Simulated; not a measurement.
**AlN: a point defect seen from the nuclei (Ge on an N site)**

How do the nuclei near a point defect see it? The defect is Ge on an N site in AlN (cell charge -1), first unrelaxed. The cell is a supercell built from an entry of the Crystallography Open Database (COD; perhaps a calculated or model structure). Planned: a single point, then a relaxation, then a check of chi_scale with xc_grid.

A COD entry behind a cell of this session may itself be a prediction, so a difference from it is no test against experiment.

Computed with an electronic-structure code (DFT, PBE, plane-wave PAW, default files, scalar-relativistic, as far as a step names no other, unless a step's input says otherwise).

## 1. The system as given

Symmetry: Fm-3m, No. 225, cubic system. The conventional cell has a = 11.814 Å, b = 11.814 Å, c = 11.814 Å, α = 90.00°, β = 90.00°, γ = 90.00°. Al (site symmetry 3m) is surrounded by 6 N at 1.97 Å. Al (site symmetry 4mm) is surrounded by 5 N at 1.97 Å and 1 Ge at 1.97 Å. Al (site symmetry mm2) has 6 N at 1.97 Å as nearest neighbours. Al (site symmetry m-3m) has 6 N at 1.97 Å as nearest neighbours. Ge (site symmetry m-3m) has 6 Al at 1.97 Å as nearest neighbours. N (site symmetry mm2) has 6 Al at 1.97 Å as nearest neighbours. N (site symmetry 3m) is surrounded by 6 Al at 1.97 Å. N (site symmetry 4mm) has 6 Al at 1.97 Å as nearest neighbours.

Structure file:

```cif
data_structure
_symmetry_space_group_name_H-M 'P 1'
_symmetry_Int_Tables_number 1
_cell_length_a 8.3538
_cell_length_b 8.3538
_cell_length_c 8.3538
_cell_angle_alpha 60.000
_cell_angle_beta 60.000
_cell_angle_gamma 60.000
_cell_volume 412.22
loop_
_atom_site_label
_atom_site_type_symbol
_atom_site_fract_x
_atom_site_fract_y
_atom_site_fract_z
_atom_site_occupancy
Al1 Al 0.00000 0.00000 0.00000 1
Al2 Al 0.00000 0.00000 0.33333 1
Al3 Al 0.00000 0.00000 0.66667 1
Al4 Al 0.00000 0.33333 0.00000 1
Al5 Al 0.00000 0.33333 0.33333 1
Al6 Al 0.00000 0.33333 0.66667 1
Al7 Al 0.00000 0.66667 0.00000 1
Al8 Al 0.00000 0.66667 0.33333 1
Al9 Al 0.00000 0.66667 0.66667 1
Al10 Al 0.33333 0.00000 0.00000 1
Al11 Al 0.33333 0.00000 0.33333 1
Al12 Al 0.33333 0.00000 0.66667 1
Al13 Al 0.33333 0.33333 0.00000 1
Al14 Al 0.33333 0.33333 0.33333 1
Al15 Al 0.33333 0.33333 0.66667 1
Al16 Al 0.33333 0.66667 0.00000 1
Al17 Al 0.33333 0.66667 0.33333 1
Al18 Al 0.33333 0.66667 0.66667 1
Al19 Al 0.66667 0.00000 0.00000 1
Al20 Al 0.66667 0.00000 0.33333 1
Al21 Al 0.66667 0.00000 0.66667 1
Al22 Al 0.66667 0.33333 0.00000 1
Al23 Al 0.66667 0.33333 0.33333 1
Al24 Al 0.66667 0.33333 0.66667 1
Al25 Al 0.66667 0.66667 0.00000 1
Al26 Al 0.66667 0.66667 0.33333 1
Al27 Al 0.66667 0.66667 0.66667 1
Ge1 Ge 0.16667 0.16667 0.16667 1
N1 N 0.16667 0.16667 0.50000 1
N2 N 0.16667 0.16667 0.83333 1
N3 N 0.16667 0.50000 0.16667 1
N4 N 0.16667 0.50000 0.50000 1
N5 N 0.16667 0.50000 0.83333 1
N6 N 0.16667 0.83333 0.16667 1
N7 N 0.16667 0.83333 0.50000 1
N8 N 0.16667 0.83333 0.83333 1
N9 N 0.50000 0.16667 0.16667 1
N10 N 0.50000 0.16667 0.50000 1
N11 N 0.50000 0.16667 0.83333 1
N12 N 0.50000 0.50000 0.16667 1
N13 N 0.50000 0.50000 0.50000 1
N14 N 0.50000 0.50000 0.83333 1
N15 N 0.50000 0.83333 0.16667 1
N16 N 0.50000 0.83333 0.50000 1
N17 N 0.50000 0.83333 0.83333 1
N18 N 0.83333 0.16667 0.16667 1
N19 N 0.83333 0.16667 0.50000 1
N20 N 0.83333 0.16667 0.83333 1
N21 N 0.83333 0.50000 0.16667 1
N22 N 0.83333 0.50000 0.50000 1
N23 N 0.83333 0.50000 0.83333 1
N24 N 0.83333 0.83333 0.16667 1
N25 N 0.83333 0.83333 0.50000 1
N26 N 0.83333 0.83333 0.83333 1
```

Atom 28 of the input is the impurity.

## 2. First run, atoms as given

input.yaml reads:

```yaml
crystal:
  lattice:
    - [0.0, 5.907, 5.907]
    - [5.907, 0.0, 5.907]
    - [5.907, 5.907, 0.0]
  atoms:
    - { symbol: Al, position: [0.0, 0.0, 0.0] }
    - { symbol: Al, position: [0.0, 0.0, 0.3333333333] }
    - { symbol: Al, position: [0.0, 0.0, 0.6666666667] }
    - { symbol: Al, position: [0.0, 0.3333333333, 0.0] }
    - { symbol: Al, position: [0.0, 0.3333333333, 0.3333333333] }
    - { symbol: Al, position: [0.0, 0.3333333333, 0.6666666667] }
    - { symbol: Al, position: [0.0, 0.6666666667, 0.0] }
    - { symbol: Al, position: [0.0, 0.6666666667, 0.3333333333] }
    - { symbol: Al, position: [0.0, 0.6666666667, 0.6666666667] }
    - { symbol: Al, position: [0.3333333333, 0.0, 0.0] }
    - { symbol: Al, position: [0.3333333333, 0.0, 0.3333333333] }
    - { symbol: Al, position: [0.3333333333, 0.0, 0.6666666667] }
    - { symbol: Al, position: [0.3333333333, 0.3333333333, 0.0] }
    - { symbol: Al, position: [0.3333333333, 0.3333333333, 0.3333333333] }
    - { symbol: Al, position: [0.3333333333, 0.3333333333, 0.6666666667] }
    - { symbol: Al, position: [0.3333333333, 0.6666666667, 0.0] }
    - { symbol: Al, position: [0.3333333333, 0.6666666667, 0.3333333333] }
    - { symbol: Al, position: [0.3333333333, 0.6666666667, 0.6666666667] }
    - { symbol: Al, position: [0.6666666667, 0.0, 0.0] }
    - { symbol: Al, position: [0.6666666667, 0.0, 0.3333333333] }
    - { symbol: Al, position: [0.6666666667, 0.0, 0.6666666667] }
    - { symbol: Al, position: [0.6666666667, 0.3333333333, 0.0] }
    - { symbol: Al, position: [0.6666666667, 0.3333333333, 0.3333333333] }
    - { symbol: Al, position: [0.6666666667, 0.3333333333, 0.6666666667] }
    - { symbol: Al, position: [0.6666666667, 0.6666666667, 0.0] }
    - { symbol: Al, position: [0.6666666667, 0.6666666667, 0.3333333333] }
    - { symbol: Al, position: [0.6666666667, 0.6666666667, 0.6666666667] }
    - { symbol: Ge, position: [0.1666666667, 0.1666666667, 0.1666666667] }
    - { symbol: "N", position: [0.1666666667, 0.1666666667, 0.5] }
    - { symbol: "N", position: [0.1666666667, 0.1666666667, 0.8333333333] }
    - { symbol: "N", position: [0.1666666667, 0.5, 0.1666666667] }
    - { symbol: "N", position: [0.1666666667, 0.5, 0.5] }
    - { symbol: "N", position: [0.1666666667, 0.5, 0.8333333333] }
    - { symbol: "N", position: [0.1666666667, 0.8333333333, 0.1666666667] }
    - { symbol: "N", position: [0.1666666667, 0.8333333333, 0.5] }
    - { symbol: "N", position: [0.1666666667, 0.8333333333, 0.8333333333] }
    - { symbol: "N", position: [0.5, 0.1666666667, 0.1666666667] }
    - { symbol: "N", position: [0.5, 0.1666666667, 0.5] }
    - { symbol: "N", position: [0.5, 0.1666666667, 0.8333333333] }
    - { symbol: "N", position: [0.5, 0.5, 0.1666666667] }
    - { symbol: "N", position: [0.5, 0.5, 0.5] }
    - { symbol: "N", position: [0.5, 0.5, 0.8333333333] }
    - { symbol: "N", position: [0.5, 0.8333333333, 0.1666666667] }
    - { symbol: "N", position: [0.5, 0.8333333333, 0.5] }
    - { symbol: "N", position: [0.5, 0.8333333333, 0.8333333333] }
    - { symbol: "N", position: [0.8333333333, 0.1666666667, 0.1666666667] }
    - { symbol: "N", position: [0.8333333333, 0.1666666667, 0.5] }
    - { symbol: "N", position: [0.8333333333, 0.1666666667, 0.8333333333] }
    - { symbol: "N", position: [0.8333333333, 0.5, 0.1666666667] }
    - { symbol: "N", position: [0.8333333333, 0.5, 0.5] }
    - { symbol: "N", position: [0.8333333333, 0.5, 0.8333333333] }
    - { symbol: "N", position: [0.8333333333, 0.8333333333, 0.1666666667] }
    - { symbol: "N", position: [0.8333333333, 0.8333333333, 0.5] }
    - { symbol: "N", position: [0.8333333333, 0.8333333333, 0.8333333333] }
total_charge: -1
kpoints:
  mp_grid: { grid: [3, 3, 3] }
scf:
  occupations: { method: fermi_dirac, width: 0.01 }
hamiltonian:
  xc: pbe
  pseudopotentials: { kind: paw }
output:
  forces: true
  stress: true
  populations: true
  efg:
    quadrupole_moments_barn: { Al: 0.1466, Ge: -0.196, "N": 0.02044 }
    contact_densities: true
  write_density: true
  write_potential: true
  elf: true
  volumetric_format: npy
```

Run with:

```sh
$ dft run input.yaml --threads 1 --pin off --max-ram 3072MiB --backend cpu --events-out ev --progress --plain --runs-dir out
```

Output:

```text
Warning: RAYON_NUM_THREADS=1 ignored (pool sized by the plan → 1); use --threads N
Engine: dft, x86_64-unknown-linux-gnu
Pseudopotentials: kind: paw
Pseudopotential: Al, paw, valence charge 3, recommended cutoff 420 eV (normal), Al.paw
Pseudopotential: Ge, paw, valence charge 14, recommended cutoff 420 eV (normal), Ge.paw
Pseudopotential: N, paw, valence charge 5, recommended cutoff 420 eV (normal), N.paw
Functional definition: PBE
  parameter kappa = 0.804
  parameter beta = 0.06672455060314922
  exchange = pbe_x(kappa = kappa, mu = beta*pi^2/3)
  correlation = pbe_c(beta = beta)
Crystal: 54 atoms, lattice volume = 412.222 Å³
Basis set: ecut = 420 eV, 7991 PW (Γ), exchange–correlation on 120×120×120 points (8 copies of the dense FFT grid, shifted against one another)
Bands: 167, of which v1, the nominal top of the filled ones, is band 113 counted from 1 (112 counted from 0)
Symmetry: 48 space group operations
Space group: Fm-3m (ITA 225), of the structure as read, at distance tolerance 7.4e-5 Å
k-points: 4 of 27
Non-local potential: Al, projectors of the file, l = 0: 2, l = 1: 2, l = 2: 1
Non-local potential: Ge, projectors of the file, l = 0: 2, l = 1: 2, l = 2: 3, l = 3: 1
Non-local potential: N, projectors of the file, l = 0: 2, l = 1: 2, l = 2: 1
PAW form: soft (Blöchl's): semilocal exchange-correlation on the pseudo side does not see the compensation charge
PAW one-centre angular grid: Al, 110 points (default); XC on 64 Gauss nodes
PAW one-centre angular grid: Ge, 590 points (default); XC on 64 Gauss nodes
PAW one-centre angular grid: N, 110 points (default); XC on 64 Gauss nodes
Initial density: superposition of atomic densities (neutral atoms scaled as one to the charged cell's electrons: chi_scale 0, normalization atom), corrected by the library's trained network
Initial wavefunctions: pseudopotential atomic-orbital guess
Functional: x = pbe(κ = 0.804, μ = 0.2195149727645171), c = pbe(β = 0.06672455060314922)
SCF iter   1: F=—  HF=-28820.459393 eV  |F-HF|=—  |Δ(HF+E_count)|=         —  Δρ=9.22e-3  dr2=5.39e-1  ethr=1.77e-3  ⟨swp⟩=11.2  Hψ=4570  notcnv=0  defer=50
preconditioner: auto → Resta (q_TF=auto, 2.468 Å⁻¹)  ε∞=3.9  [insulator: Δε(μ)=3.183 eV  Ē_g=16.009 eV  σ=0.010 eV  W_gap=1.00  n_scr=112 (ndim 8)  ℏωp=27.5 eV  f_vac=0.000  D(μ)=0.00/eV (n_scr^D=0)  ε∞_Penn≈3.9]
SCF iter   2: F=—  HF=-28820.298596 eV  |F-HF|=—  |Δ(HF+E_count)|=   1.61e-1  Δρ=3.05e-3  dr2=7.48e-2  ethr=2.38e-4  ⟨swp⟩=2.8  Hψ=1265  notcnv=0  defer=189
SCF iter   3: F=—  HF=-28820.270698 eV  |F-HF|=—  |Δ(HF+E_count)|=   2.79e-2  Δρ=1.33e-3  dr2=9.65e-3  ethr=3.31e-5  ⟨swp⟩=3.2  Hψ=976  notcnv=0  defer=192
[... 2 lines left out ...]
SCF iter   6: F=—  HF=-28820.268342 eV  |F-HF|=—  |Δ(HF+E_count)|=   1.06e-3  Δρ=3.40e-5  dr2=4.23e-6  ethr=3.01e-8  ⟨swp⟩=2.0  Hψ=1120  notcnv=0  defer=192
SCF iter   7: F=—  HF=-28820.268340 eV  |F-HF|=—  |Δ(HF+E_count)|=   1.16e-6  Δρ=1.15e-5  dr2=3.95e-7  ethr=1.87e-9  ⟨swp⟩=2.0  Hψ=928  notcnv=0  defer=192
SCF iter   8: F=-28820.268340 eV  HF=-28820.268340 eV  |F-HF|=1.20e-8  |Δ(HF+E_count)|=   1.95e-8  Δρ=2.16e-6  dr2=1.08e-8  ethr=4.42e-11  ⟨swp⟩=29.8  Hψ=7803  notcnv=0
SCF 1 converged in 8 iterations: F = -28820.268340 eV  dr2 = 1.08e-8
SCF converged after 8 iterations
Free energy (F): -28820.268340 eV
Harris-Foulkes:  -28820.268340 eV  (|F-HF|=1.20e-8)
Internal energy: -28820.268340 eV  (E = F + TS)
E sigma→0 (E₀):  -28820.268340 eV
Fermi energy:    16.127874 eV
--- Per-component energies (eV) ---
[... 15 lines left out ...]
--- Forces (eV/Å), atoms counted from 1 ---
  atom   1  Al     0.22580379     0.22580379     0.22580379
  atom   2  Al     0.00000000    -0.00000000    -6.13167043
  atom   3  Al    -0.22580379    -0.22580379     0.22580379
  atom   4  Al     0.00000000    -6.13167043    -0.00000000
  atom   5  Al     6.13167043     0.00000000     0.00000000
  atom   6  Al    -0.33421611     0.33421611     0.00000000
[... 48 lines left out ...]
  max |Σ_I F_I| component: 3.10e-15 eV/Å
--- Stress (GPa, compression-positive) ---
[... 60 lines left out ...]
            electrostatic potential = -4330.845186 V   contact ρ = 210267.612755 e/Å³
  atom  29  N  V_zz =    -1.055420   η = 0.0558   by run symmetry: allowed   C_q = -0.5216 MHz
            electrostatic potential = -522.583446 V   contact ρ = 1412.308384 e/Å³
  atom  30  N  V_zz =    -1.055420   η = 0.0558   by run symmetry: allowed   C_q = -0.5216 MHz
            electrostatic potential = -522.583446 V   contact ρ = 1412.308384 e/Å³
  atom  31  N  V_zz =    -1.055420   η = 0.0558   by run symmetry: allowed   C_q = -0.5216 MHz
            electrostatic potential = -522.583446 V   contact ρ = 1412.308384 e/Å³
  atom  32  N  V_zz =    +0.198270   η = 0.0000   by run symmetry: allowed   C_q = +0.0980 MHz
            electrostatic potential = -522.225608 V   contact ρ = 1412.127496 e/Å³
  atom  33  N  V_zz =    -1.055420   η = 0.0558   by run symmetry: allowed   C_q = -0.5216 MHz
            electrostatic potential = -522.583446 V   contact ρ = 1412.308384 e/Å³
  atom  34  N  V_zz =    -1.055420   η = 0.0558   by run symmetry: allowed   C_q = -0.5216 MHz
            electrostatic potential = -522.583446 V   contact ρ = 1412.308384 e/Å³
  atom  35  N  V_zz =    -1.055420   η = 0.0558   by run symmetry: allowed   C_q = -0.5216 MHz
            electrostatic potential = -522.583446 V   contact ρ = 1412.308384 e/Å³
  atom  36  N  V_zz =    +0.198270   η = 0.0000   by run symmetry: allowed   C_q = +0.0980 MHz
            electrostatic potential = -522.225608 V   contact ρ = 1412.127496 e/Å³
  atom  37  N  V_zz =    -1.055420   η = 0.0558   by run symmetry: allowed   C_q = -0.5216 MHz
            electrostatic potential = -522.583446 V   contact ρ = 1412.308384 e/Å³
  atom  38  N  V_zz =    +0.198270   η = 0.0000   by run symmetry: allowed   C_q = +0.0980 MHz
            electrostatic potential = -522.225608 V   contact ρ = 1412.127496 e/Å³
  atom  39  N  V_zz =    -1.055420   η = 0.0558   by run symmetry: allowed   C_q = -0.5216 MHz
            electrostatic potential = -522.583446 V   contact ρ = 1412.308384 e/Å³
  atom  40  N  V_zz =    +0.198270   η = 0.0000   by run symmetry: allowed   C_q = +0.0980 MHz
            electrostatic potential = -522.225608 V   contact ρ = 1412.127496 e/Å³
  atom  41  N  V_zz =    +0.198270   η = 0.0000   by run symmetry: allowed   C_q = +0.0980 MHz
            electrostatic potential = -522.225608 V   contact ρ = 1412.127496 e/Å³
  atom  42  N  V_zz =    -0.082166   η = 0.0000   by run symmetry: allowed   C_q = -0.0406 MHz
            electrostatic potential = -522.174848 V   contact ρ = 1412.128631 e/Å³
  atom  43  N  V_zz =    -1.055420   η = 0.0558   by run symmetry: allowed   C_q = -0.5216 MHz
            electrostatic potential = -522.583446 V   contact ρ = 1412.308384 e/Å³
  atom  44  N  V_zz =    -0.082166   η = 0.0000   by run symmetry: allowed   C_q = -0.0406 MHz
            electrostatic potential = -522.174848 V   contact ρ = 1412.128631 e/Å³
  atom  45  N  V_zz =    -0.082166   η = 0.0000   by run symmetry: allowed   C_q = -0.0406 MHz
            electrostatic potential = -522.174848 V   contact ρ = 1412.128631 e/Å³
  atom  46  N  V_zz =    -1.055420   η = 0.0558   by run symmetry: allowed   C_q = -0.5216 MHz
            electrostatic potential = -522.583446 V   contact ρ = 1412.308384 e/Å³
  atom  47  N  V_zz =    -1.055420   η = 0.0558   by run symmetry: allowed   C_q = -0.5216 MHz
            electrostatic potential = -522.583446 V   contact ρ = 1412.308384 e/Å³
  atom  48  N  V_zz =    +0.198270   η = 0.0000   by run symmetry: allowed   C_q = +0.0980 MHz
            electrostatic potential = -522.225608 V   contact ρ = 1412.127496 e/Å³
  atom  49  N  V_zz =    -1.055420   η = 0.0558   by run symmetry: allowed   C_q = -0.5216 MHz
            electrostatic potential = -522.583446 V   contact ρ = 1412.308384 e/Å³
  atom  50  N  V_zz =    -0.082166   η = 0.0000   by run symmetry: allowed   C_q = -0.0406 MHz
            electrostatic potential = -522.174848 V   contact ρ = 1412.128631 e/Å³
  atom  51  N  V_zz =    -0.082166   η = 0.0000   by run symmetry: allowed   C_q = -0.0406 MHz
            electrostatic potential = -522.174848 V   contact ρ = 1412.128631 e/Å³
  atom  52  N  V_zz =    +0.198270   η = 0.0000   by run symmetry: allowed   C_q = +0.0980 MHz
            electrostatic potential = -522.225608 V   contact ρ = 1412.127496 e/Å³
  atom  53  N  V_zz =    -0.082166   η = 0.0000   by run symmetry: allowed   C_q = -0.0406 MHz
            electrostatic potential = -522.174848 V   contact ρ = 1412.128631 e/Å³
  atom  54  N  V_zz =    +0.198270   η = 0.0000   by run symmetry: allowed   C_q = +0.0980 MHz
            electrostatic potential = -522.225608 V   contact ρ = 1412.127496 e/Å³
--- Band table (eV) ---
[... 4 lines left out ...]
--- Löwdin populations: 54 sites ---
  site symbol       q [e]
[... 54 lines left out ...]
  spilling = 0.009921 (of n_electrons = 226.000000)
```

Run time: 37 s. Hardware: 1 thread of Intel Xeon Platinum 8488C (Sapphire Rapids), shared host; peak memory 1 GiB.

The run ends with gap on the mesh 3.48 eV, largest force 6.132 eV/Å, pressure 43.6 GPa.

The printed gradients, by site:

```
site              atoms  distance from the defect (Å)  V_zz (10²¹ V/m²)     η      C_Q (MHz)
  Ge                 28                          0.00              0.00     –       0 (⁷³Ge)
 Al2     2, 4, 5, 10, …                          1.97             -3.88  0.00   -13.7 (²⁷Al)
 N29  29, 30, 31, 33, …                          2.78             -1.06  0.06   -0.522 (¹⁴N)
 Al1     1, 3, 7, 14, …                          3.41            -0.054  0.00  -0.190 (²⁷Al)
 N42  42, 44, 45, 50, …                          3.94            -0.082  0.00   -0.041 (¹⁴N)
 Al6     6, 8, 9, 12, …                          4.40              0.21  1.00   0.728 (²⁷Al)
 N32  32, 36, 38, 40, …                          4.82              0.20  0.00    0.098 (¹⁴N)
Al27                 27                          5.91              0.00     –       0 (²⁷Al)
```

V_zz is the principal component of the electric field gradient with the largest magnitude, η = (V_xx − V_yy)/V_zz and C_Q = eQV_zz/h. Quadrupole moments are those of Pyykkö's year-2017 table.

Direction of the V_zz axis (Cartesian unit vector):

```
site  atom      x     y     z
 Al1     1   0.58  0.58  0.58
 Al2     2   0.00  0.00  1.00
 N29    29   0.71  0.71  0.00
 N32    32  -0.58  0.58  0.58
 N42    42   0.00  0.00  1.00
```

Density in a lattice plane of the grid's cell (edges 8.35 and 8.35 Å, at 0.167 of the third edge), which holds Ge and N.

Values in e/Å³, 12 rows by 12 columns:
```
 0.28  1.24  1.30  0.31  0.29  1.22  1.31  0.30  0.28  1.23  1.31  0.30
 0.25  1.32  3.58  1.31  0.24  1.32  3.58  1.30  0.25  1.32  3.58  1.31
 0.28  0.31  1.33  1.23  0.28  0.30  1.32  1.25  0.28  0.30  1.32  1.23
 0.25  0.28  0.26  0.28  0.25  0.28  0.25  0.28  0.26  0.28  0.25  0.28
 0.28  1.23  1.32  0.30  0.28  1.23  1.31  0.30  0.28  1.25  1.30  0.30
 0.24  1.32  3.58  1.30  0.25  1.32  3.58  1.31  0.25  1.32  3.58  1.31
 0.29  0.31  1.31  1.24  0.28  0.30  1.32  1.23  0.28  0.30  1.32  1.22
 0.37  0.47  0.39  0.29  0.24  0.28  0.25  0.28  0.25  0.28  0.24  0.29
 0.47  1.51  1.70  0.48  0.29  1.24  1.30  0.30  0.28  1.23  1.31  0.31
 0.39  1.72 55.81  1.70  0.39  1.31  3.58  1.32  0.26  1.33  3.58  1.30
 0.29  0.48  1.72  1.51  0.47  0.31  1.32  1.23  0.28  0.31  1.32  1.24
 0.24  0.29  0.39  0.47  0.37  0.29  0.24  0.28  0.25  0.28  0.25  0.28
```
Columns run along the first of these edges and rows up along the second, over one cell in 12 and 12 even steps from the bottom left corner. Atoms in the plane (fractional): Ge at (0.17, 0.17), N at (0.17, 0.50), N at (0.17, 0.83), N at (0.50, 0.17), N at (0.50, 0.50), N at (0.50, 0.83), N at (0.83, 0.17), N at (0.83, 0.50), N at (0.83, 0.83).

ELF in the same plane.

Ten even steps from ' ' (0.00) to '@' (0.81):
```
--##%%%%++--::::--++%%%%##==....--##@@@@##==....
==%%@@@@@@@@++..--##@@@@@@@@**::--%%@@@@@@@@**::
::##@@++..%%@@++::##@@++..##@@++::##@@++..##@@++
::==%%@@==++@@%%--==%%@@==++@@%%--==%%@@==++@@%%
--..==%%@@@@@@%%==..==%%@@@@@@%%==..==%%@@@@@@%%
::..::--++####++::....::++####**--::..::++####++
::==**++--::::::::==**++--::::::::==**++--::::::
==%%@@@@@@**::..--%%@@@@@@**::..==%%@@@@@@**::..
--%%@@####@@##----%%@@####@@##::--%%@@####@@##--
::**@@**  **@@**::**@@**  **@@**::**@@**  **@@**
::::##@@####@@%%--::##@@####@@%%----##@@####@@%%
--::::++%%@@@@%%==..::**@@@@@@%%--..::**@@@@@@**
--++**++--==++==::::::::--++**==::::::::--====--
**########++--..::++####++::....--++####++::..--
####++--==####----%%@@@@@@%%==..==%%@@@@@@##----
**##--    ::**##--**@@**==@@%%==--%%@@++==@@##--
--##++..    ==##++==%%%%..++@@##::++@@##..++@@**
--++##**::..==####--==@@@@%%@@%%==::**@@@@@@@@%%
::..==####**######--..--##@@@@##--....==##@@@@##
::::----==######==----::::--==--::------::--==--
```
Columns run along the first of these edges and rows up along the second, over one cell in 24 and 20 even steps from the bottom left corner. Atoms in the plane (fractional): Ge at (0.17, 0.17), N at (0.17, 0.50), N at (0.17, 0.83), N at (0.50, 0.17), N at (0.50, 0.50), N at (0.50, 0.83), N at (0.83, 0.17), N at (0.83, 0.50), N at (0.83, 0.83).

Both are smooth fields of the valence electrons: close to the nuclei they are not physical.

Maxima of ELF outside the ion cores: 0.85 on the N–Al line, 0.7 Å from N; 0.80 on the Al–Ge line, 0.8 Å from Al.

[end of part 1 of 3]
